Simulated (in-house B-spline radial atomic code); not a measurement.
# U⁵⁹⁺: excited configurations

Aim: the energies of several excited configurations of U⁵⁹⁺ above a reference configuration, each from its own self-consistent run.

The numbers are computed with in-house B-spline radial atomic code version 1 (Dirac-Hartree-Fock, average of configuration, Fermi nucleus, basis-set limit), except any that are marked as measured or tabulated.

**1. Starting point**

```
element       : uranium (Z = 92)
charge        : +59
electrons     : 33
configuration : [Ar] 3d10 4s2 4p3
Hamiltonian   : Dirac-Coulomb
nucleus       : Fermi, rms radius 5.857 fm
```

The outer shells:

[Ar] 3d10 4s2 4p3
```
[Ar] core
3d [↑↓][↑↓][↑↓][↑↓][↑↓]
4s [↑↓]
4p [↑ ][↑ ][↑ ]
```

The boxes draw the filling by Hund's rule, which heavy ions in jj coupling don't follow; these runs average over all states of the configuration.

Settings, as recorded:

```ini
Z = 92
electrons = 33.0
configuration = [Ar] 3d10 4s2 4p3
hamiltonian = dirac
method = hf
spin_polarised = False
nucleus = fermi
rms_radius = 5.8571
mass_number = 238
atomic_mass = 238.050786936
speed_of_light = 137.035999084
```

The reference is known from an earlier run: -25187.853995 hartree in all. Up to eight levels, counted from the top:

```csv
orbital,occupation,energy (eV),<r> (bohr)
3s1/2,2,-8911.53,0.1446
3p1/2,2,-8557.85,0.1358
3p3/2,4,-7626.62,0.1527
3d3/2,4,-7088.97,0.1315
3d5/2,6,-6899.19,0.1366
4s1/2,2,-4301.23,0.2885
4p1/2,1,-4148.65,0.2832
4p3/2,2,-3833.70,0.3072
```

**2. [Ne] 3s2 3p5 3d10 4s2 4p3 5f1**

Settings: those of step 1 with these lines changed.

```diff
@@ -2,3 +2,3 @@
 electrons = 33.0
-configuration = [Ar] 3d10 4s2 4p3
+configuration = [Ne] 3s2 3p5 3d10 4s2 4p3 5f1
 hamiltonian = dirac
```

From the run's result record (rounded, not every field):

```text
{
  "status": "converged",
  "iterations": 8,
  "energy [hartree]": {"total": -24972.6235177, "kinetic": 31087.2552248, "nuclear": -59877.3046474, "coulomb": 4133.11220317, "exact_exchange": -315.686298314},
  "breit [hartree]": {"gaunt": 39.05963, "retardation": -3.959228, "frequency_dependence": -0.961523},
  "qed [hartree]": {"self_energy": 33.79999, "uehling": -8.443753, "wichmann_kroll": 0.4495836},
  "total_with_corrections [hartree]": -24912.643432,
  "orbitals [hartree, bohr; first row names the columns]": [
    ["name", "occ", "eps", "<r>"],
    ["1s1/2", 2.0, -4414.0992, 0.013656],
    ["2s1/2", 2.0, -938.03925, 0.056389],
    ["2p1/2", 2.0, -908.86564, 0.045747],
    ["2p3/2", 4.0, -767.34654, 0.055878],
    ["3s1/2", 2.0, -330.22791, 0.14417],
    ["3p1/2", 1.6667, -317.75837, 0.13526],
    ["3p3/2", 3.3333, -283.32999, 0.15197],
    ["3d3/2", 4.0, -263.76206, 0.13093],
    ["3d5/2", 6.0, -256.7328, 0.1359],
    ["4s1/2", 2.0, -159.56079, 0.28688],
    ["4p1/2", 1.0, -153.99058, 0.28153],
    ["4p3/2", 2.0, -142.24038, 0.30536],
    ["5f5/2", 0.42857, -76.49306, 0.48647],
    ["5f7/2", 0.57143, -76.118413, 0.48973]
  ],
  "sum_r [bohr^k]": {"-1": 650.9894, "1": 4.768932, "2": 1.168412},
  "energy_minus_base [hartree]": 215.230477,
  "energy_minus_base_with_corrections [hartree]": 214.637276
}
```

Run time: 0.65 s. Hardware: 1 thread, shared host.

energy_minus_base is the energy less that of the reference run.

**3. [Ar] 3d10 4s2 4p2 8s1**

Settings: those of step 2 with these lines changed.

```diff
@@ -2,3 +2,3 @@
 electrons = 33.0
-configuration = [Ne] 3s2 3p5 3d10 4s2 4p3 5f1
+configuration = [Ar] 3d10 4s2 4p2 8s1
 hamiltonian = dirac
```

Results of the run:

```text
{
  "status": "converged",
  "iterations": 8,
  "energy [hartree]": {"total": -25076.0501927, "kinetic": 31222.1743791, "nuclear": -60139.4778737, "coulomb": 4166.16189267, "exact_exchange": -324.908590781},
  "breit [hartree]": {"gaunt": 39.49972, "retardation": -4.011103, "frequency_dependence": -0.9782968},
  "qed [hartree]": {"self_energy": 33.85542, "uehling": -8.449854, "wichmann_kroll": 0.4499736},
  "total_with_corrections [hartree]": -25015.6489648,
  "orbitals [hartree, bohr; first row names the columns]": [
    ["name", "occ", "eps", "<r>"],
    ["1s1/2", 2.0, -4411.5369, 0.013657],
    ["2s1/2", 2.0, -936.39104, 0.056415],
    ["2p1/2", 2.0, -907.08901, 0.04574],
    ["2p3/2", 4.0, -765.72996, 0.055867],
    ["3s1/2", 2.0, -330.11548, 0.14444],
    ["3p1/2", 2.0, -317.12763, 0.13571],
    ["3p3/2", 4.0, -282.83911, 0.15253],
    ["3d3/2", 4.0, -263.19808, 0.13137],
    ["3d5/2", 6.0, -256.20347, 0.13638],
    ["4s1/2", 2.0, -159.84748, 0.28758],
    ["4p1/2", 0.66667, -154.45785, 0.28217],
    ["4p3/2", 1.3333, -142.79951, 0.30595],
    ["8s1/2", 1.0, -32.920996, 1.3676]
  ],
  "sum_r [bohr^k]": {"-1": 653.8392, "1": 5.508052, "2": 2.910538},
  "energy_minus_base [hartree]": 111.803802,
  "energy_minus_base_with_corrections [hartree]": 111.631743
}
```

Wall time 0.97 s (1 thread, shared host).

Radial density 4πr²n(r) and radial functions P(r) = rR(r):

```csv
r (bohr),4πr²n,4p3/2,8s1/2
0.00148,37.65,0.0150,0.1278
0.00226,61.23,0.0321,0.1592
0.00345,92.18,0.0674,0.1870
0.00529,124.2,0.1380,0.1982
0.00809,141.8,0.2684,0.1701
0.0124,134.3,0.4849,0.0749
0.0190,123.3,0.7716,-0.0941
0.0290,150.0,0.9779,-0.2643
0.0444,173.1,0.7460,-0.2465
0.0679,134.9,-0.2400,0.1065
0.104,148.8,-1.3135,0.3965
0.159,116.2,-0.5935,-0.1258
0.243,36.93,1.6700,-0.4021
0.373,12.58,1.8301,0.5932
0.570,0.8023,0.4111,-0.6013
0.873,0.4667,0.0134,0.6828
1.34,0.7343,0.0000,-0.8569
2.04,0.1966,0.0000,-0.4433
3.13,8.237e-06,0.0000,-0.0029
4.79,6.624e-08,0.0000,-0.0003
```

Clear maxima of the radial density (full grid of the record): 0.0081, 0.044, 0.13, 0.87, 1.6 bohr.

**4. Configuration [Ar] 3d10 4s2 4p2 8p1**

Settings: those of step 3 with these lines changed.

```diff
@@ -2,3 +2,3 @@
 electrons = 33.0
-configuration = [Ar] 3d10 4s2 4p2 8s1
+configuration = [Ar] 3d10 4s2 4p2 8p1
 hamiltonian = dirac
```

Results of the run:

```text
{
  "status": "converged",
  "iterations": 8,
  "energy [hartree]": {"total": -25074.6850327, "kinetic": 31218.5858161, "nuclear": -60133.9810142, "coulomb": 4165.59903557, "exact_exchange": -324.888870046},
  "breit [hartree]": {"gaunt": 39.50438, "retardation": -4.012376, "frequency_dependence": -0.9794798},
  "qed [hartree]": {"self_energy": 33.84154, "uehling": -8.445952, "wichmann_kroll": 0.4497825},
  "total_with_corrections [hartree]": -25014.2917912,
  "orbitals [hartree, bohr; first row names the columns]": [
    ["name", "occ", "eps", "<r>"],
    ["1s1/2", 2.0, -4411.5472, 0.013657],
    ["2s1/2", 2.0, -936.40036, 0.056416],
    ["2p1/2", 2.0, -907.10398, 0.04574],
    ["2p3/2", 4.0, -765.7456, 0.055867],
    ["3s1/2", 2.0, -330.1293, 0.14444],
    ["3p1/2", 2.0, -317.14754, 0.13571],
    ["3p3/2", 4.0, -282.85924, 0.15253],
    ["3d3/2", 4.0, -263.217, 0.13137],
    ["3d5/2", 6.0, -256.22254, 0.13638],
    ["4s1/2", 2.0, -159.86282, 0.2876],
    ["4p1/2", 0.66667, -154.47921, 0.28216],
    ["4p3/2", 1.3333, -142.82082, 0.30593],
    ["8p1/2", 0.33333, -32.318894, 1.3768],
    ["8p3/2", 0.66667, -31.174374, 1.428]
  ],
  "sum_r [bohr^k]": {"-1": 653.7793, "1": 5.551413, "2": 3.049539},
  "energy_minus_base [hartree]": 113.168962,
  "energy_minus_base_with_corrections [hartree]": 112.988917
}
```

Run time: 1.1 s. Hardware: 1 thread, shared host.

**5. [Ne] 3s2 3p5 3d10 4s2 4p4**

Settings: those of step 4 with these lines changed.

```diff
@@ -2,3 +2,3 @@
 electrons = 33.0
-configuration = [Ar] 3d10 4s2 4p2 8p1
+configuration = [Ne] 3s2 3p5 3d10 4s2 4p4
 hamiltonian = dirac
```

Results of the run:

```text
{
  "status": "converged",
  "iterations": 8,
  "energy [hartree]": {"total": -25041.7746769, "kinetic": 31173.2228026, "nuclear": -60071.7272616, "coulomb": 4175.90160412, "exact_exchange": -319.171821998},
  "breit [hartree]": {"gaunt": 39.26611, "retardation": -3.989513, "frequency_dependence": -0.9705272},
  "qed [hartree]": {"self_energy": 33.82228, "uehling": -8.445157, "wichmann_kroll": 0.4497003},
  "total_with_corrections [hartree]": -24981.6064012,
  "orbitals [hartree, bohr; first row names the columns]": [
    ["name", "occ", "eps", "<r>"],
    ["1s1/2", 2.0, -4412.1116, 0.013656],
    ["2s1/2", 2.0, -936.49507, 0.056401],
    ["2p1/2", 2.0, -907.25216, 0.045757],
    ["2p3/2", 4.0, -765.81432, 0.055891],
    ["3s1/2", 2.0, -329.09126, 0.14424],
    ["3p1/2", 1.6667, -316.61367, 0.1352],
    ["3p3/2", 3.3333, -282.22792, 0.1519],
    ["3d3/2", 4.0, -262.56568, 0.13104],
    ["3d5/2", 6.0, -255.55209, 0.13602],
    ["4s1/2", 2.0, -159.03685, 0.28742],
    ["4p1/2", 1.3333, -153.25097, 0.28229],
    ["4p3/2", 2.6667, -141.54549, 0.30625]
  ],
  "sum_r [bohr^k]": {"-1": 653.1027, "1": 4.583547, "2": 1.000485},
  "energy_minus_base [hartree]": 146.079318,
  "energy_minus_base_with_corrections [hartree]": 145.674307
}
```

Wall time 0.44 s (1 thread, shared host).

**6. [Ar] 3d9 4s2 4p3 8d1**

Settings: those of step 5 with these lines changed.

```diff
@@ -2,3 +2,3 @@
 electrons = 33.0
-configuration = [Ne] 3s2 3p5 3d10 4s2 4p4
+configuration = [Ar] 3d9 4s2 4p3 8d1
 hamiltonian = dirac
```

Results of the run:

```text
{
  "status": "converged",
  "iterations": 8,
  "energy [hartree]": {"total": -24961.9316669, "kinetic": 31120.8337418, "nuclear": -59845.2879202, "coulomb": 4079.17281876, "exact_exchange": -316.65030725},
  "breit [hartree]": {"gaunt": 39.36939, "retardation": -4.00104, "frequency_dependence": -0.9873824},
  "qed [hartree]": {"self_energy": 33.87732, "uehling": -8.451839, "wichmann_kroll": 0.4501308},
  "total_with_corrections [hartree]": -24901.6397272,
  "orbitals [hartree, bohr; first row names the columns]": [
    ["name", "occ", "eps", "<r>"],
    ["1s1/2", 2.0, -4414.8929, 0.013657],
    ["2s1/2", 2.0, -939.90559, 0.056399],
    ["2p1/2", 2.0, -910.62961, 0.045724],
    ["2p3/2", 4.0, -769.23187, 0.055835],
    ["3s1/2", 2.0, -332.32332, 0.14406],
    ["3p1/2", 2.0, -319.43064, 0.13529],
    ["3p3/2", 4.0, -284.90397, 0.15201],
    ["3d3/2", 3.6, -265.78395, 0.13077],
    ["3d5/2", 5.4, -258.7228, 0.13574],
    ["4s1/2", 2.0, -160.92102, 0.28643],
    ["4p1/2", 1.0, -155.37739, 0.2809],
    ["4p3/2", 2.0, -143.57945, 0.30459],
    ["8d3/2", 0.4, -30.351179, 1.4334],
    ["8d5/2", 0.6, -30.095963, 1.446]
  ],
  "sum_r [bohr^k]": {"-1": 650.6415, "1": 5.729304, "2": 3.226647},
  "energy_minus_base [hartree]": 225.922328,
  "energy_minus_base_with_corrections [hartree]": 225.640981
}
```

Wall time 0.58 s (1 thread, shared host).

**7. The excitation energies**

| net move | configuration | energy above the reference (eV) | with Breit, QED, recoil (eV) | largest <r> (bohr) |
| --- | --- | --- | --- | --- |
| 4p → 8s | [Ar] 3d10 4s2 4p2 8s1 | 3042.34 | 3037.65 | 1.37 |
| 4p → 8p | [Ar] 3d10 4s2 4p2 8p1 | 3079.48 | 3074.59 | 1.43 |
| 3p → 4p | [Ne] 3s2 3p5 3d10 4s2 4p4 | 3975.02 | 3964.00 | 0.306 |
| 3p → 5f | [Ne] 3s2 3p5 3d10 4s2 4p3 5f1 | 5856.72 | 5840.58 | 0.490 |
| 3d → 8d | [Ar] 3d9 4s2 4p3 8d1 | 6147.66 | 6140.00 | 1.45 |

Quantum defects of the promoted electron, δ = n − ζ/√(−2ε) with ζ = 60 and ε its orbital energy in hartree:

| promotion | δ |
| --- | --- |
| 4p → 8s | 0.606 |
| 4p → 8p | 0.447 |
| 3p → 5f | 0.142 |
| 3d → 8d | 0.279 |

At the bottom stands 4p → 8s (3042.34 eV), at the top 3d → 8d (6147.66 eV). 3 of them lie more than 2 % above the ionisation threshold that Koopmans' theorem gives (3833.70 eV), where such states can decay by emitting an electron. Of those tabulated, the defect is largest for 8s (0.61) and least for 5f (0.14). Two partly filled shells share a symmetry and can mix in the average, which may lower the energy, for: 4p → 8p; 3p → 4p; 3p → 5f; 3d → 8d. These are averages over configurations, without correlation, not spectroscopic levels.
